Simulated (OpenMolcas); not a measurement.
# Pt⁶⁺ among point charges: CASSCF and CASPT2 levels and susceptibility

Aim: the splitting of the states of Pt⁶⁺ in the field of 6 point charges, its lowest levels with spin-orbit coupling and its magnetic susceptibility.

The numbers are computed with OpenMolcas 26.06 (state-averaged CASSCF and CASPT2, spin-orbit coupling by RASSI with atomic mean-field integrals), except any that are marked as measured or tabulated.

### Step 1. What is computed

```
Species                           : Pt⁶⁺ (platinum, Z = 78, 72 electrons)
Basis                             : ANO-RCC-VTZP [8s7p5d3f1g], 84 functions
Scalar Hamiltonian                : DKH2, point nucleus
Inactive shells                   : 1s 2s 2p 3s 3p 3d 4s 4p 4d 4f 5s 5p
Active space                      : 4 electrons in 5 orbitals (5d)
Some configurations of this space : 5d⁴
Orbitals                          : optimised for each spin and parity, averaged over all roots
```

Outer shells as boxes (Hund's rule):

5d4
```
5d [↑ ][↑ ][↑ ][↑ ][  ]
```

The ion sits among 6 point charges of -1.7 e arranged as a trigonal prism (D3h), 1.87 Å from the ion, with a polar angle of 55.5° against the regular 49.1°.

The work runs as a chain of OpenMolcas steps in one folder; each step below is one input file. Labels, J, g values, rates, χT and fits are worked out afterwards by a script from the matrices that RASSI stores.

### Step 2. GATEWAY and SEWARD: basis and integrals

a.inp reads:

```
&GATEWAY
Coord
1

Pt 0.0 0.0 0.0
Basis=ANO-RCC-VTZP
Group=NoSym
NoMove
AngMom=0.0 0.0 0.0
AMFI
XField
6 Angstrom 0
1.540802 0.000000 1.059637 -1.700000
-0.770401 1.334373 1.059637 -1.700000
-0.770401 -1.334373 1.059637 -1.700000
1.540802 0.000000 -1.059637 -1.700000
-0.770401 1.334373 -1.059637 -1.700000
-0.770401 -1.334373 -1.059637 -1.700000
&SEWARD
```

Launch:

```console
OMP_NUM_THREADS=1 MOLCAS_MEM=1689 MOLCAS_PROJECT=a pymolcas a.inp > a.log
```

The program printed:

```text
Basis set label: PT.ANO-RCC...8S7P5D3F1G.

      Electronic valence basis set:
      ------------------
      Associated Effective Charge  78.000000 au
      Associated Actual Charge     78.000000 au
      Nuclear Model: Point charge

      Shell  nPrim  nBasis  Cartesian Spherical Contaminant
         s      24       8        X
         p      21       7        X
         d      15       5                 X
         f      11       3                 X
         g       4       1                 X
                  Relativistic Douglas-Kroll-Hess integrals:
                    - DKH order of Hamiltonian: 2
                    - DKH order of Properties : 0
                  Atomic mean-field integrals
```

### Step 3. Reference wave functions, quintets, 5 roots

a.inp reads:

```
&RASSCF
FileOrb=start.orb
Symmetry=1
Spin=5
nActEl=4 0 0
Inactive=34
Ras2=5
CIRoot=5 5 1
SDav=5
CIMx=300
Iter=120 100
PrWF=0.3
OrbListing=Nothing
MaxOrb=0
>>> COPY $Project.JobIph JOB001
```

Launch:

```console
OMP_NUM_THREADS=1 MOLCAS_MEM=1689 MOLCAS_PROJECT=a pymolcas a.inp > a.log
```

start.orb holds the contracted functions of the basis, ordered by shell, or the orbitals of the step before.

The program printed, shortened:

```text
[...]
      Number of active orbitals                  5
[...]
      Spin quantum number                      2.0
[...]
      Active orbitals                            5
[...]
      Number of CSFs                             5
      Number of root(s) required                 5
[...]
      Convergence after  8 iterations
[...]
      Natural orbitals and occupation numbers for root  1
      sym 1:   1.000000   1.000000   1.000000   0.000000   1.000000
      Natural orbitals and occupation numbers for root  2
      sym 1:  -0.000000   1.000000   1.000000   1.000000   1.000000
      Natural orbitals and occupation numbers for root  3
      sym 1:   0.000000   1.000000   1.000000   1.000000   1.000000
::    RASSCF root number  1 Total energy: -18404.84901374
::    RASSCF root number  2 Total energy: -18404.84901373
::    RASSCF root number  3 Total energy: -18404.84096424
::    RASSCF root number  4 Total energy: -18404.84096423
::    RASSCF root number  5 Total energy: -18404.82589580
```

### Step 4. Reference wave functions, triplets, 45 roots

a.inp reads:

```
&RASSCF
FileOrb=start.orb
Symmetry=1
Spin=3
nActEl=4 0 0
Inactive=34
Ras2=5
CIRoot=45 45 1
SDav=45
CIMx=300
Iter=120 100
PrWF=0.3
OrbListing=Nothing
MaxOrb=0
>>> COPY $Project.JobIph JOB002
```

The program printed, shortened:

```text
[...]
      Number of active orbitals                  5
[...]
      Spin quantum number                      1.0
[...]
      Active orbitals                            5
[...]
      Number of CSFs                            45
      Number of root(s) required                45
[...]
      Convergence after  7 iterations
[...]
      Natural orbitals and occupation numbers for root  1
      sym 1:   0.115365   0.942500   1.884271   0.115365   0.942500
      Natural orbitals and occupation numbers for root  2
      sym 1:   0.307431   0.779035   1.405329   0.755132   0.753075
      Natural orbitals and occupation numbers for root  3
      sym 1:   0.775883   0.755130   0.756116   0.307432   1.405438
::    RASSCF root number  1 Total energy: -18404.76865361
::    RASSCF root number  2 Total energy: -18404.75735351
::    RASSCF root number  3 Total energy: -18404.75735350
[...]
::    RASSCF root number 27 Total energy: -18404.71526828
::    RASSCF root number 28 Total energy: -18404.71526828
::    RASSCF root number 29 Total energy: -18404.71055197
::    RASSCF root number 30 Total energy: -18404.71055196
```

### Step 5. CASSCF: singlets, 50 roots

a.inp reads:

```
&RASSCF
FileOrb=start.orb
Symmetry=1
Spin=1
nActEl=4 0 0
Inactive=34
Ras2=5
CIRoot=50 50 1
SDav=50
CIMx=300
Iter=120 100
PrWF=0.3
OrbListing=Nothing
MaxOrb=0
>>> COPY $Project.JobIph JOB003
```

The program printed, shortened:

```text
[...]
      Number of active orbitals                  5
[...]
      Spin quantum number                      0.0
[...]
      Active orbitals                            5
[...]
      Number of CSFs                            50
      Number of root(s) required                50
[...]
      Convergence after  7 iterations
[...]
      Natural orbitals and occupation numbers for root  1
      sym 1:   1.895702   0.999223   0.053040   0.052809   0.999225
      Natural orbitals and occupation numbers for root  2
      sym 1:   1.895703   0.999226   0.052809   0.053040   0.999223
      Natural orbitals and occupation numbers for root  3
      sym 1:   1.836024   0.888562   0.193428   0.193428   0.888558
::    RASSCF root number  1 Total energy: -18404.72453949
::    RASSCF root number  2 Total energy: -18404.72453949
::    RASSCF root number  3 Total energy: -18404.71472177
[...]
::    RASSCF root number 27 Total energy: -18404.65413447
::    RASSCF root number 28 Total energy: -18404.64100376
::    RASSCF root number 29 Total energy: -18404.63249867
::    RASSCF root number 30 Total energy: -18404.63249866
```

### Step 6. RASSI: spin-orbit coupling between the states

a.inp reads:

```
&RASSI
NrOfJobIphs=3 5 45 50
1 2 3 4 5
1 2 3 4 5 6 7 8 9 10 11 12 13 14 15 16 17 18 19 20 21 22 23 24 25 26 27
28 29 30 31 32 33 34 35 36 37 38 39 40 41 42 43 44 45
1 2 3 4 5 6 7 8 9 10 11 12 13 14 15 16 17 18 19 20 21 22 23 24 25 26 27
28 29 30 31 32 33 34 35 36 37 38 39 40 41 42 43 44 45 46 47 48 49 50
IphNames
JOB001
JOB002
JOB003
EJob
SpinOrbit
DIPRint=1.0
SOCoupling=1000.0
Subsets=2
Property=9
'ANGMOM' 1 'ANGMOM' 2 'ANGMOM' 3 'MLTPL  1' 1 'MLTPL  1' 2 'MLTPL  1' 3
'AMFI' 1 'AMFI' 2 'AMFI' 3
SOProperty=3
'ANGMOM' 1 'ANGMOM' 2 'ANGMOM' 3
```

The program printed:

```text
SPIN-FREE ENERGIES:
  (Shifted by EMIN (a.u.) =     -18404.8490137353)

 SF State       Relative EMIN(au)   Rel lowest level(eV)    D:o, cm**(-1)      L_eff

     1             0.0000000000        0.0000000000              0.0000         2.0
     2             0.0000000075        0.0000002038              0.0016         2.0
     3             0.0080494959        0.2190379413           1766.6601         2.0
     4             0.0080495080        0.2190382724           1766.6628         2.0
     5             0.0231179332        0.6290710097           5073.7999         2.0
     6             0.0803601272        2.1867104605          17637.0093         4.2
     7             0.0916602267        2.4942018321          20117.0945         4.7
     8             0.0916602303        2.4942019314          20117.0953         4.7
     9             0.0945348486        2.5724242785          20748.0010         5.0
    10             0.0945348486        2.5724242785          20748.0010         5.0
    11             0.0945426256        2.5726359017          20749.7079         4.1
    12             0.0946522486        2.5756188943          20773.7674         4.1
    13             0.1007750638        2.7422291851          22117.5700         4.8
    14             0.1007750741        2.7422294648          22117.5722         4.8
    15             0.1074421554        2.9236499892          23580.8274         2.3
    16             0.1074421586        2.9236500761          23580.8281         2.3
    17             0.1094973084        2.9795735519          24031.8814         4.9
    18             0.1094973084        2.9795735519          24031.8814         4.9
    19             0.1121883407        3.0528002707          24622.4947         3.5
    20             0.1149673948        3.1284221845          25232.4266         4.1
    21             0.1151115274        3.1323442322          25264.0600         4.1
    22             0.1160800981        3.1587003835          25476.6367         3.4
    23             0.1160801033        3.1587005257          25476.6379         3.4
    24             0.1189331412        3.2363356428          26102.8073         3.9
    25             0.1189331519        3.2363359333          26102.8097         3.9
    26             0.1241065987        3.3771125920          27238.2500         3.3
    27             0.1241065987        3.3771125920          27238.2500         3.3
    51             0.1244742470        3.3871168134          27318.9395         5.4
    52             0.1244742470        3.3871168134          27318.9395         5.4
    28             0.1255710817        3.4169632062          27559.6669         2.1
    29             0.1299828176        3.5370126554          28527.9310         3.9
    30             0.1301762566        3.5422763984          28570.3859         3.9
    31             0.1321131436        3.5949817778          28995.4835         3.9
    32             0.1337454555        3.6393992490          29353.7345         4.1
    33             0.1337454555        3.6393992490          29353.7345         4.1
    53             0.1342919632        3.6542704799          29473.6791         4.3
    54             0.1381868874        3.7602567675          30328.5162         5.9
    55             0.1382507115        3.7619935089          30342.5239         5.9
    34             0.1384617694        3.7677366888          30388.8458         3.2
    35             0.1384617715        3.7677367453          30388.8463         3.2
Eigenvalues of complex Hamiltonian:
   -----------------------------------
  (Shifted by EMIN (a.u.) =     -18404.8490137353)

 SO State       Relative EMIN(au)   Rel lowest level(eV)    D:o, cm**(-1)     J-value

     1            -0.0894125514        0.0000000000              0.0000         0.3
     2            -0.0582247999        0.8486619520           6844.9203         1.0
     3            -0.0576296737        0.8648561615           6975.5354         0.8
     4            -0.0576296655        0.8648563850           6975.5372         0.8
     5            -0.0345879671        1.4918529386          12032.6054         1.9
     6            -0.0345879654        1.4918529851          12032.6058         1.9
     7            -0.0311314596        1.5859092994          12791.2211         1.2
     8            -0.0311314551        1.5859094226          12791.2221         1.2
     9            -0.0278764241        1.6744833271          13505.6188         2.1
    10            -0.0153744021        2.0146806768          16249.4955         3.0
    11            -0.0144788371        2.0390502421          16446.0493         1.4
    12            -0.0144741526        2.0391777147          16447.0775         1.4
    13            -0.0119013731        2.1091866125          17011.7373         3.0
    14            -0.0119013711        2.1091866656          17011.7377         3.0
    15            -0.0071372817        2.2388241419          18057.3345         2.8
    16            -0.0071372761        2.2388242935          18057.3357         2.8
    17            -0.0008956399        2.4086678675          19427.2165         1.6
    18            -0.0008956399        2.4086678669          19427.2165         1.6
    19            -0.0005872499        2.4170595885          19494.9003         2.8
    20            -0.0005539420        2.4179659425          19502.2105         2.8
    21             0.0027573835        2.5080716978          20228.9625         3.9
    22             0.0041216997        2.5451966339          20528.3953         3.2
    23             0.0041217010        2.5451966697          20528.3956         3.2
    24             0.0046796507        2.5603792547          20650.8514         3.7
    25             0.0046796509        2.5603792606          20650.8514         3.7
    26             0.0299137023        3.2470327781          26189.0855         2.6
    27             0.0431960154        3.6084629300          29104.2163         1.7
    28             0.0431960154        3.6084629307          29104.2163         1.7
    29             0.0438318975        3.6257661631          29243.7763         3.8
    30             0.0438319015        3.6257662726          29243.7772         3.8
    31             0.0448330214        3.6530081341          29463.4976         3.3
    32             0.0448330239        3.6530082020          29463.4982         3.3
    33             0.0497270970        3.7861827156          30537.6230         2.9
    34             0.0497789092        3.7875925959          30548.9945         2.9
    35             0.0521025757        3.8508227836          31058.9804         2.8
    36             0.0632022248        4.1528596221          33495.0717         2.7
    37             0.0632022308        4.1528597856          33495.0731         2.7
    38             0.0648023302        4.1964007090          33846.2543         3.4
    39             0.0648023349        4.1964008374          33846.2553         3.4
    40             0.0704869781        4.3510878587          35093.8903         2.7
    41             0.0705689218        4.3533176594          35111.8749         2.6
Weights of the five most important spin-orbit-free states for each spin-orbit state.

 SO State  Total energy (au)           Spin-free states, spin, and weights
 -------------------------------------------------------------------------------------------------------
    1        -0.089413       1 2.0  0.1445    2 2.0  0.1445    3 2.0  0.1194    4 2.0  0.1194    5 2.0  0.0810
    2        -0.058225       3 2.0  0.3029    4 2.0  0.3029    1 2.0  0.1127    2 2.0  0.1127   16 1.0  0.0537
    3        -0.057630       1 2.0  0.4030    5 2.0  0.1469    2 2.0  0.1090    4 2.0  0.0839    3 2.0  0.0839
    4        -0.057630       2 2.0  0.4030    5 2.0  0.1469    1 2.0  0.1090    3 2.0  0.0839    4 2.0  0.0839
    5        -0.034588       2 2.0  0.3645    1 2.0  0.2558    4 2.0  0.1305    3 2.0  0.1305   15 1.0  0.0219
    6        -0.034588       1 2.0  0.3645    2 2.0  0.2558    3 2.0  0.1305    4 2.0  0.1305   16 1.0  0.0219
    7        -0.031131       3 2.0  0.2952    2 2.0  0.2537    1 2.0  0.2537    5 2.0  0.1010   39 1.0  0.0218
    8        -0.031131       4 2.0  0.2952    1 2.0  0.2537    2 2.0  0.2537    5 2.0  0.1010   38 1.0  0.0218
    9        -0.027876       3 2.0  0.2743    4 2.0  0.2743    5 2.0  0.1406    2 2.0  0.1079    1 2.0  0.1079
   10        -0.015374       1 2.0  0.3129    2 2.0  0.3129    3 2.0  0.1180    4 2.0  0.1180   40 1.0  0.0195
   11        -0.014479       1 2.0  0.2927    2 2.0  0.2927    3 2.0  0.1311    4 2.0  0.1311   39 1.0  0.0246
   12        -0.014474       2 2.0  0.2928    1 2.0  0.2928    3 2.0  0.1309    4 2.0  0.1309   38 1.0  0.0247
```

These steps took 43 s in all on 1 thread, shared host.

States without spin-orbit coupling:

| state | degeneracy | E (cm-1) | free-ion L (%) |
| --- | --- | --- | --- |
| 5E | 2 | 0 | D (100) |
| 5E | 2 | 1767 | D (100) |
| 5A1 | 1 | 5074 | D (100) |
| 3A2 | 1 | 17637 | H (62) |
| 3E | 2 | 20117 | H (87) |
| 3E | 2 | 20748 | H (100) |
| 3A2 | 1 | 20750 | H (47) |
| 3A1 | 1 | 20774 | H (47) |
| 3E | 2 | 22118 | H (87) |
| 3E | 2 | 23581 | P (59) |
| 3E | 2 | 24032 | H (91) |
| 3A2 | 1 | 24622 | H (37) |
| 3A1 | 1 | 25232 | G (86) |
| 3A2 | 1 | 25264 | G (85) |
| 3E | 2 | 25477 | F (57) |
| 3E | 2 | 26103 | G (68) |
| 3E | 2 | 27238 | F (69) |
| 1E | 2 | 27319 | I (67) |
| 3A2 | 1 | 27560 | P (57) |
| 3A2 | 1 | 28528 | F (56) |
| 3A1 | 1 | 28570 | F (56) |
| 3A1 | 1 | 28995 | G (95) |
| 3E | 2 | 29354 | G (91) |
| 1A1 | 1 | 29474 | G (70) |

With spin-orbit coupling:

```csv
E (cm-1),Degeneracy,Label,2S+1,g
0.0,1,A1,5,
6845,1,A2,5,
6976,2,E,5,0.00 0.00 3.00
12033,2,E,5,0.00 0.00 3.64
12791,2,E,5,0.00 0.00 5.47
13506,1,A1,5,
16249,1,A2,5,
16446,1,A1,5,
16447,1,A2,5,
17012,2,E,5,0.00 0.00 1.44
18057,2,E,5,0.00 0.00 4.71
19427,2,E,5,0.00 0.00 10.73
19495,1,A1,5,
19502,1,A2,5,
20229,1,A1,5,
20528,2,E,5,0.00 0.00 6.76
20651,2,E,5,0.00 0.00 3.35
26189,1,A1,3,
29104,2,E,3,0.00 0.00 7.94
29244,2,E,3,0.00 0.00 2.14
29463,2,E,3,0.00 0.00 3.52
30538,1,A1,3,
30549,1,A2,3,
31059,1,A1,3,
```

The table of states holds 24 of 66 computed; the rest, higher up, is left out. Labels of spin-orbit levels are those of the rotation subgroup (D3 for D3h). Principal g values are given for doublets only; a zero marks a field direction without first-order Zeeman splitting.

Powder χT (cm³ K/mol): 0.00 at 2 K, 0.00 at 5 K, 0.00 at 10 K, 0.00 at 20 K, 0.01 at 50 K, 0.01 at 100 K, 0.02 at 150 K, 0.02 at 200 K, 0.03 at 250 K, 0.04 at 300 K.

(Part 1 of 2 ends here.)
